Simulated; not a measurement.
**C3H12GaP: single points with varied inputs**

Aim: run C3H12GaP under a spread of inputs, and see what each costs and gives.

Method: the settings change from run to run; program: unnamed code, Gaussian basis.

**1. The geometry**

An earlier PBE0-D4 in a triple-zeta def2 set relaxation fixed the geometry.

SMILES `[CH3][Ga-]([CH3])([CH3])[PH3+]`, 17 atoms, charge 0, spin multiplicity 1.

Atoms are counted from 1 here; the program's logs count them from 0.

Bond lengths: C1–Ga2 1.992 Å, C1–H6 1.095 Å, C1–H7 1.093 Å, C1–H8 1.093 Å, Ga2–C3 1.992 Å, Ga2–C4 1.992 Å, Ga2–P5 2.653 Å, C3–H9 1.093 Å, C3–H10 1.093 Å, C3–H11 1.095 Å, C4–H12 1.093 Å, C4–H13 1.095 Å, C4–H14 1.093 Å, P5–H15 1.413 Å, P5–H16 1.413 Å, P5–H17 1.412 Å. Angles: Ga2–C1–H6 109.3°, Ga2–C1–H7 112.3°, Ga2–C1–H8 112.3°, H6–C1–H7 107.2°, H6–C1–H8 107.2°, H7–C1–H8 108.4°, C1–Ga2–C3 118.5°, C1–Ga2–C4 118.5°, C1–Ga2–P5 97.2°, C3–Ga2–C4 118.5°, C3–Ga2–P5 97.0°, C4–Ga2–P5 97.3°, Ga2–C3–H9 112.3°, Ga2–C3–H10 112.3°, Ga2–C3–H11 109.3°, H9–C3–H10 108.4°, H9–C3–H11 107.2°, H10–C3–H11 107.2° and more.

Geometry (Å):

| atom | x (Å) | y (Å) | z (Å) |
| --- | --- | --- | --- |
| C1 | -0.4564 | 1.0152 | -1.8109 |
| Ga2 | 0.3635 | -0.1010 | -0.3798 |
| C3 | 1.9401 | 0.6207 | 0.6004 |
| C4 | 0.1147 | -2.0755 | -0.4548 |
| P5 | -1.4403 | 0.3932 | 1.5017 |
| H6 | 0.1545 | 0.9471 | -2.7166 |
| H7 | -0.5077 | 2.0712 | -1.5345 |
| H8 | -1.4622 | 0.6781 | -2.0738 |
| H9 | 1.8302 | 1.6820 | 0.8369 |
| H10 | 2.1341 | 0.0786 | 1.5293 |
| H11 | 2.8322 | 0.5198 | -0.0257 |
| H12 | 0.3352 | -2.5573 | 0.5011 |
| H13 | 0.8007 | -2.4982 | -1.1956 |
| H14 | -0.8981 | -2.3542 | -0.7561 |
| H15 | -2.5386 | 1.2387 | 1.2297 |
| H16 | -2.1760 | -0.6659 | 2.0782 |
| H17 | -1.0448 | 1.0072 | 2.7107 |

**2. B2PLYP/STO-3G**

Input file in.yaml:

```yaml
crystal:
  periodic: [false, false, false]
  atoms:
    - {symbol: C, position_ang: [-0.456394, 1.015169, -1.810885]}
    - {symbol: Ga, position_ang: [0.363499, -0.101007, -0.379755]}
    - {symbol: C, position_ang: [1.940063, 0.620673, 0.600382]}
    - {symbol: C, position_ang: [0.114713, -2.075487, -0.454778]}
    - {symbol: P, position_ang: [-1.440262, 0.393167, 1.501665]}
    - {symbol: H, position_ang: [0.154473, 0.947062, -2.716586]}
    - {symbol: H, position_ang: [-0.507696, 2.071235, -1.534450]}
    - {symbol: H, position_ang: [-1.462182, 0.678127, -2.073817]}
    - {symbol: H, position_ang: [1.830181, 1.681989, 0.836879]}
    - {symbol: H, position_ang: [2.134129, 0.078580, 1.529258]}
    - {symbol: H, position_ang: [2.832223, 0.519766, -0.025679]}
    - {symbol: H, position_ang: [0.335205, -2.557266, 0.501064]}
    - {symbol: H, position_ang: [0.800674, -2.498205, -1.195634]}
    - {symbol: H, position_ang: [-0.898118, -2.354192, -0.756077]}
    - {symbol: H, position_ang: [-2.538581, 1.238705, 1.229652]}
    - {symbol: H, position_ang: [-2.176011, -0.665886, 2.078155]}
    - {symbol: H, position_ang: [-1.044819, 1.007170, 2.710706]}
basis:
  gaussian: {orbitals: STO-3G}
hamiltonian: {xc: {name: B2PLYP}}
```

Command:

```
$ dft run in.yaml --threads 4 --pin off --events-out ev --progress --plain --max-ram 11315MiB
```

What it wrote:

```text
Functional definition: B2PLYP
  name "B2PLYP"
  cite "Grimme, J. Chem. Phys. 124, 034108 (2006) doi:10.1063/1.2148954"
  cite "Becke, Phys. Rev. A 38, 3098 (1988) doi:10.1103/PhysRevA.38.3098"
  cite "Lee, Yang & Parr, Phys. Rev. B 37, 785 (1988) doi:10.1103/PhysRevB.37.785"
  parameter a = 0.53
  parameter c = 0.27
  exchange = (1 - a)*b88_x + a*exact_x
  correlation = (1 - c)*lyp_c + c*(mp2_os + mp2_ss)
651 factors; integrals over basis functions are off by at most 7.7e-5 eV
mean field evaluation 1: about -64073.7577 eV, gradient 2.4e2 eV
mean field evaluation 2: about -64073.8593 eV, gradient 2.4e2 eV
mean field evaluation 4: about -63600.5529 eV, gradient 3.0e2 eV
mean field evaluation 8: about -64191.8386 eV, gradient 6.7e-1 eV
mean field evaluation 16: about -64191.8345 eV, gradient 2.3e-3 eV
mean field evaluation 32: about -64125.8860 eV, gradient 1.0e2 eV
mean field evaluation 64: about -64158.5241 eV, gradient 6.3e1 eV
mean field -64191.83453075 eV, -2359.0064082168 hartree, gradient 4.9e-6 eV, S^2 0.000000; 2 other end points of the search recorded, 0 dependent functions left out; unrestricted orbitals would lower it
17 core orbitals not correlated: weight in the atoms' cores, before any rotation towards them, 1.000 or more for the frozen orbitals, at most 0.000 for the correlated occupied ones
reference -64191.83468410 eV, -2359.0064138523 hartree; 21, 21 occupied and 16, 16 virtual orbitals, 651 factors
second order -9.72467236 eV of doubles, -0.00000000 eV of singles
Total energy: -64194.46034564 eV, -2359.1029051341 hartree
```

Wall time 2.9 s (4 threads of Arm Neoverse V2, shared host); peak memory 0.77 GiB.

**3. wB97X/def2-mTZVPP**

Options: relativity set to none.

Changes to in.yaml since step 2:

```diff
@@ -21,3 +21,4 @@
 basis:
-  gaussian: {orbitals: STO-3G}
-hamiltonian: {xc: {name: B2PLYP}}
+  gaussian: {orbitals: def2-mTZVPP}
+hamiltonian: {xc: {name: wB97X}, pseudopotentials: {relativity: none}}
+output: {forces: true}
```

Launched as before.

What it wrote (excerpt; [...] marks lines left out):

```text
Functional definition: wB97X
  name "wB97X"
  cite "Chai & Head-Gordon, J. Chem. Phys. 128, 084106 (2008) doi:10.1063/1.2834918"
  cite "Becke, J. Chem. Phys. 107, 8554 (1997) doi:10.1063/1.475007"
[...]
  # The coefficients of nought are those of the uniform gas.
[...]
      + exact_x_lr(omega)
[...]
      + integral(e_c_pw_opposite_spin*poly(b97_u_opposite, 1, cos1, cos2, cos3, cos4))
1698 factors; integrals over basis functions are off by at most 1.3e-3 eV
427 factors; integrals over basis functions are off by at most 5.9e-6 eV
[...]
mean field -64975.35188919 eV, -2387.8001400523 hartree, gradient 3.7e-5 eV, S^2 0.000000; 0 other end points of the search recorded, 0 dependent functions left out
[...]
reference -64975.35185080 eV, -2387.8001386416 hartree; 38, 38 occupied and 142, 142 virtual orbitals, 1698 factors
Total energy: -64975.35185080 eV, -2387.8001386416 hartree
[...]
Atom 7 at    -1.462182     0.678127    -2.073817 Å, force    -0.004527     0.008974    -0.011431 eV/Å
Atom 8 at     1.830181     1.681989     0.836879 Å, force     0.013188     0.004041     0.006669 eV/Å
Atom 9 at     2.134129     0.078580     1.529258 Å, force     0.012747     0.006361     0.005860 eV/Å
Atom 10 at     2.832223     0.519766    -0.025679 Å, force     0.008015     0.012445     0.027447 eV/Å
Atom 11 at     0.335205    -2.557266     0.501064 Å, force    -0.001690    -0.014792    -0.002616 eV/Å
Atom 12 at     0.800674    -2.498205    -1.195634 Å, force    -0.017356    -0.022354     0.012321 eV/Å
Atom 13 at    -0.898118    -2.354192    -0.756077 Å, force    -0.000109    -0.015714    -0.000603 eV/Å
Atom 14 at    -2.538581     1.238705     1.229652 Å, force     0.053324    -0.031719    -0.013324 eV/Å
Atom 15 at    -2.176011    -0.665886     2.078155 Å, force     0.042374     0.026872    -0.038572 eV/Å
Atom 16 at    -1.044819     1.007170     2.710706 Å, force     0.007164    -0.024247    -0.057146 eV/Å
Dipole moment:    -0.469984     0.128510     0.489969 e Å
```

Wall time 8 s (4 threads of Arm Neoverse V2, shared host); peak memory 0.77 GiB.

Largest force 0.330 eV/Å, dipole 3.32 D.

**4. CAM-B3LYP/aug-cc-pVDZ**

Options: D3(BJ) with three-body dispersion.

Changes to in.yaml since step 3:

```diff
@@ -21,4 +21,4 @@
 basis:
-  gaussian: {orbitals: def2-mTZVPP}
-hamiltonian: {xc: {name: wB97X}, pseudopotentials: {relativity: none}}
+  gaussian: {orbitals: aug-cc-pVDZ}
+hamiltonian: {xc: {name: CAM-B3LYP}, dispersion: d3bjatm}
 output: {forces: true}
```

Launched as before.

What it wrote (excerpt; [...] marks lines left out):

```text
Functional definition: CAM-B3LYP
  name "CAM-B3LYP"
  cite "Yanai, Tew & Handy, Chem. Phys. Lett. 393, 51 (2004) doi:10.1016/j.cplett.2004.06.011"
  cite "Iikura, Tsuneda, Yanai & Hirao, J. Chem. Phys. 115, 3540 (2001) doi:10.1063/1.1383587"
  cite "Becke, Phys. Rev. A 38, 3098 (1988) doi:10.1103/PhysRevA.38.3098"
  cite "Lee, Yang & Parr, Phys. Rev. B 37, 785 (1988) doi:10.1103/PhysRevB.37.785"
  cite "Vosko, Wilk & Nusair, Can. J. Phys. 58, 1200 (1980) doi:10.1139/p80-159"
[...]
  # Exact exchange under (alpha + beta erf(omega r))/r, Becke's under what is left of 1/r.
[...]
2405 factors; integrals over basis functions are off by at most 1.1e-3 eV
1122 factors; integrals over basis functions are off by at most 8.5e-6 eV
[...]
Atom 7 at    -1.462182     0.678127    -2.073817 Å, force    -0.170693    -0.054027    -0.049132 eV/Å
Atom 8 at     1.830181     1.681989     0.836879 Å, force    -0.013153     0.180269     0.041363 eV/Å
Atom 9 at     2.134129     0.078580     1.529258 Å, force     0.037774    -0.089256     0.158353 eV/Å
Atom 10 at     2.832223     0.519766    -0.025679 Å, force     0.154759    -0.011095    -0.091381 eV/Å
Atom 11 at     0.335205    -2.557266     0.501064 Å, force     0.037322    -0.086519     0.159670 eV/Å
Atom 12 at     0.800674    -2.498205    -1.195634 Å, force     0.106547    -0.082552    -0.119025 eV/Å
Atom 13 at    -0.898118    -2.354192    -0.756077 Å, force    -0.170674    -0.053020    -0.051521 eV/Å
Atom 14 at    -2.538581     1.238705     1.229652 Å, force    -0.146241     0.122072    -0.063036 eV/Å
Atom 15 at    -2.176011    -0.665886     2.078155 Å, force    -0.091250    -0.165912     0.066017 eV/Å
Atom 16 at    -1.044819     1.007170     2.710706 Å, force     0.079001     0.087288     0.162476 eV/Å
Dipole moment:    -0.456296     0.124733     0.475639 e Å
```

Run time: 13 s. Hardware: 4 threads of Arm Neoverse V2, shared host; peak memory 1.4 GiB.

Largest force 0.263 eV/Å, dipole 3.22 D.

**5. B3LYP/cc-pVTZ**

Options: atoms shaken by 0.08 Å, density fitting with cc-pVTZ-jkfit.

Input file in.yaml:

```yaml
crystal:
  periodic: [false, false, false]
  atoms:
    - {symbol: C, position_ang: [-0.446249, 1.023904, -1.714203]}
    - {symbol: Ga, position_ang: [0.319054, -0.009096, -0.343930]}
    - {symbol: C, position_ang: [2.099166, 0.538629, 0.620563]}
    - {symbol: C, position_ang: [0.199398, -1.996402, -0.381166]}
    - {symbol: P, position_ang: [-1.409804, 0.406538, 1.482163]}
    - {symbol: H, position_ang: [0.254097, 0.884726, -2.804368]}
    - {symbol: H, position_ang: [-0.523840, 2.012402, -1.520038]}
    - {symbol: H, position_ang: [-1.394281, 0.667453, -1.950524]}
    - {symbol: H, position_ang: [2.016719, 1.771808, 0.835073]}
    - {symbol: H, position_ang: [2.119452, -0.021563, 1.607235]}
    - {symbol: H, position_ang: [2.853357, 0.511167, -0.130777]}
    - {symbol: H, position_ang: [0.155115, -2.619297, 0.584453]}
    - {symbol: H, position_ang: [0.815759, -2.513968, -1.291929]}
    - {symbol: H, position_ang: [-0.947811, -2.357030, -0.787020]}
    - {symbol: H, position_ang: [-2.659421, 1.260755, 1.256366]}
    - {symbol: H, position_ang: [-2.082752, -0.631864, 2.219542]}
    - {symbol: H, position_ang: [-1.147889, 1.131387, 2.715142]}
basis:
  gaussian: {orbitals: cc-pVTZ, fitting: {mean_field: cc-pVTZ-jkfit}}
hamiltonian: {xc: {name: B3LYP}}
```

Launched as before.

What it wrote (excerpt; [...] marks lines left out):

```text
Functional definition: B3LYP
  name "B3LYP"
  cite "Stephens, Devlin, Chabalowski & Frisch, J. Phys. Chem. 98, 11623 (1994) doi:10.1021/j100096a001"
  cite "Becke, Phys. Rev. A 38, 3098 (1988) doi:10.1103/PhysRevA.38.3098"
  cite "Lee, Yang & Parr, Phys. Rev. B 37, 785 (1988) doi:10.1103/PhysRevB.37.785"
  cite "Vosko, Wilk & Nusair, Can. J. Phys. 58, 1200 (1980) doi:10.1139/p80-159"
[...]
925 factors; integrals over basis functions are off by at most 7.3e-1 eV
[...]
mean field -64976.28183751 eV, -2387.8343150230 hartree, gradient 5.8e-5 eV, S^2 0.000000; 0 other end points of the search recorded, 0 dependent functions left out
reference -64976.28221047 eV, -2387.8343287289 hartree; 38, 38 occupied and 297, 297 virtual orbitals, 925 factors
Total energy: -64976.28221047 eV, -2387.8343287289 hartree
```

Wall time 5.5 s (4 threads of Arm Neoverse V2, shared host); peak memory 0.79 GiB.

**6. revPBE0/ANO-RCC-VTZP**

This run has atoms shaken by 0.03 Å, D4 dispersion.

Input file in.yaml:

```yaml
crystal:
  periodic: [false, false, false]
  atoms:
    - {symbol: C, position_ang: [-0.490678, 1.013375, -1.825120]}
    - {symbol: Ga, position_ang: [0.405746, -0.042749, -0.328491]}
    - {symbol: C, position_ang: [1.985024, 0.662406, 0.604567]}
    - {symbol: C, position_ang: [0.056586, -2.105420, -0.449809]}
    - {symbol: P, position_ang: [-1.490967, 0.442789, 1.516934]}
    - {symbol: H, position_ang: [0.188083, 0.974868, -2.711146]}
    - {symbol: H, position_ang: [-0.531072, 2.059640, -1.509134]}
    - {symbol: H, position_ang: [-1.463535, 0.687027, -2.098193]}
    - {symbol: H, position_ang: [1.821828, 1.697103, 0.841738]}
    - {symbol: H, position_ang: [2.120162, 0.072569, 1.538990]}
    - {symbol: H, position_ang: [2.865831, 0.598567, 0.020512]}
    - {symbol: H, position_ang: [0.316726, -2.569763, 0.514013]}
    - {symbol: H, position_ang: [0.815353, -2.470504, -1.166722]}
    - {symbol: H, position_ang: [-0.872303, -2.340957, -0.776470]}
    - {symbol: H, position_ang: [-2.579958, 1.237101, 1.236393]}
    - {symbol: H, position_ang: [-2.158245, -0.726155, 2.026834]}
    - {symbol: H, position_ang: [-1.066914, 0.986626, 2.696200]}
basis:
  gaussian: {orbitals: ANO-RCC-VTZP}
hamiltonian: {xc: {name: revPBE0}, dispersion: d4}
```

The command is unchanged.

What it wrote (excerpt; [...] marks lines left out):

```text
Functional definition: revPBE0
  name "revPBE0"
  cite "Zhang & Yang, Phys. Rev. Lett. 80, 890 (1998) doi:10.1103/PhysRevLett.80.890"
  cite "Adamo & Barone, J. Chem. Phys. 110, 6158 (1999) doi:10.1063/1.478522"
  cite "Perdew, Burke & Ernzerhof, Phys. Rev. Lett. 77, 3865 (1996) doi:10.1103/PhysRevLett.77.3865"
[...]
2271 factors; their error is unknown
[...]
mean field -65510.35793934 eV, -2407.4612497553 hartree, gradient 6.0e-5 eV, S^2 0.000000; 0 other end points of the search recorded, 0 dependent functions left out
reference -65510.35802387 eV, -2407.4612528617 hartree; 38, 38 occupied and 297, 297 virtual orbitals, 2271 factors
Total energy: -65511.20104753 eV, -2407.4922334098 hartree
Relativity: scalar
```

It took 13 s on 4 threads of Arm Neoverse V2, shared host; peak memory 1.3 GiB.

(Continued in part 2 of 2.)
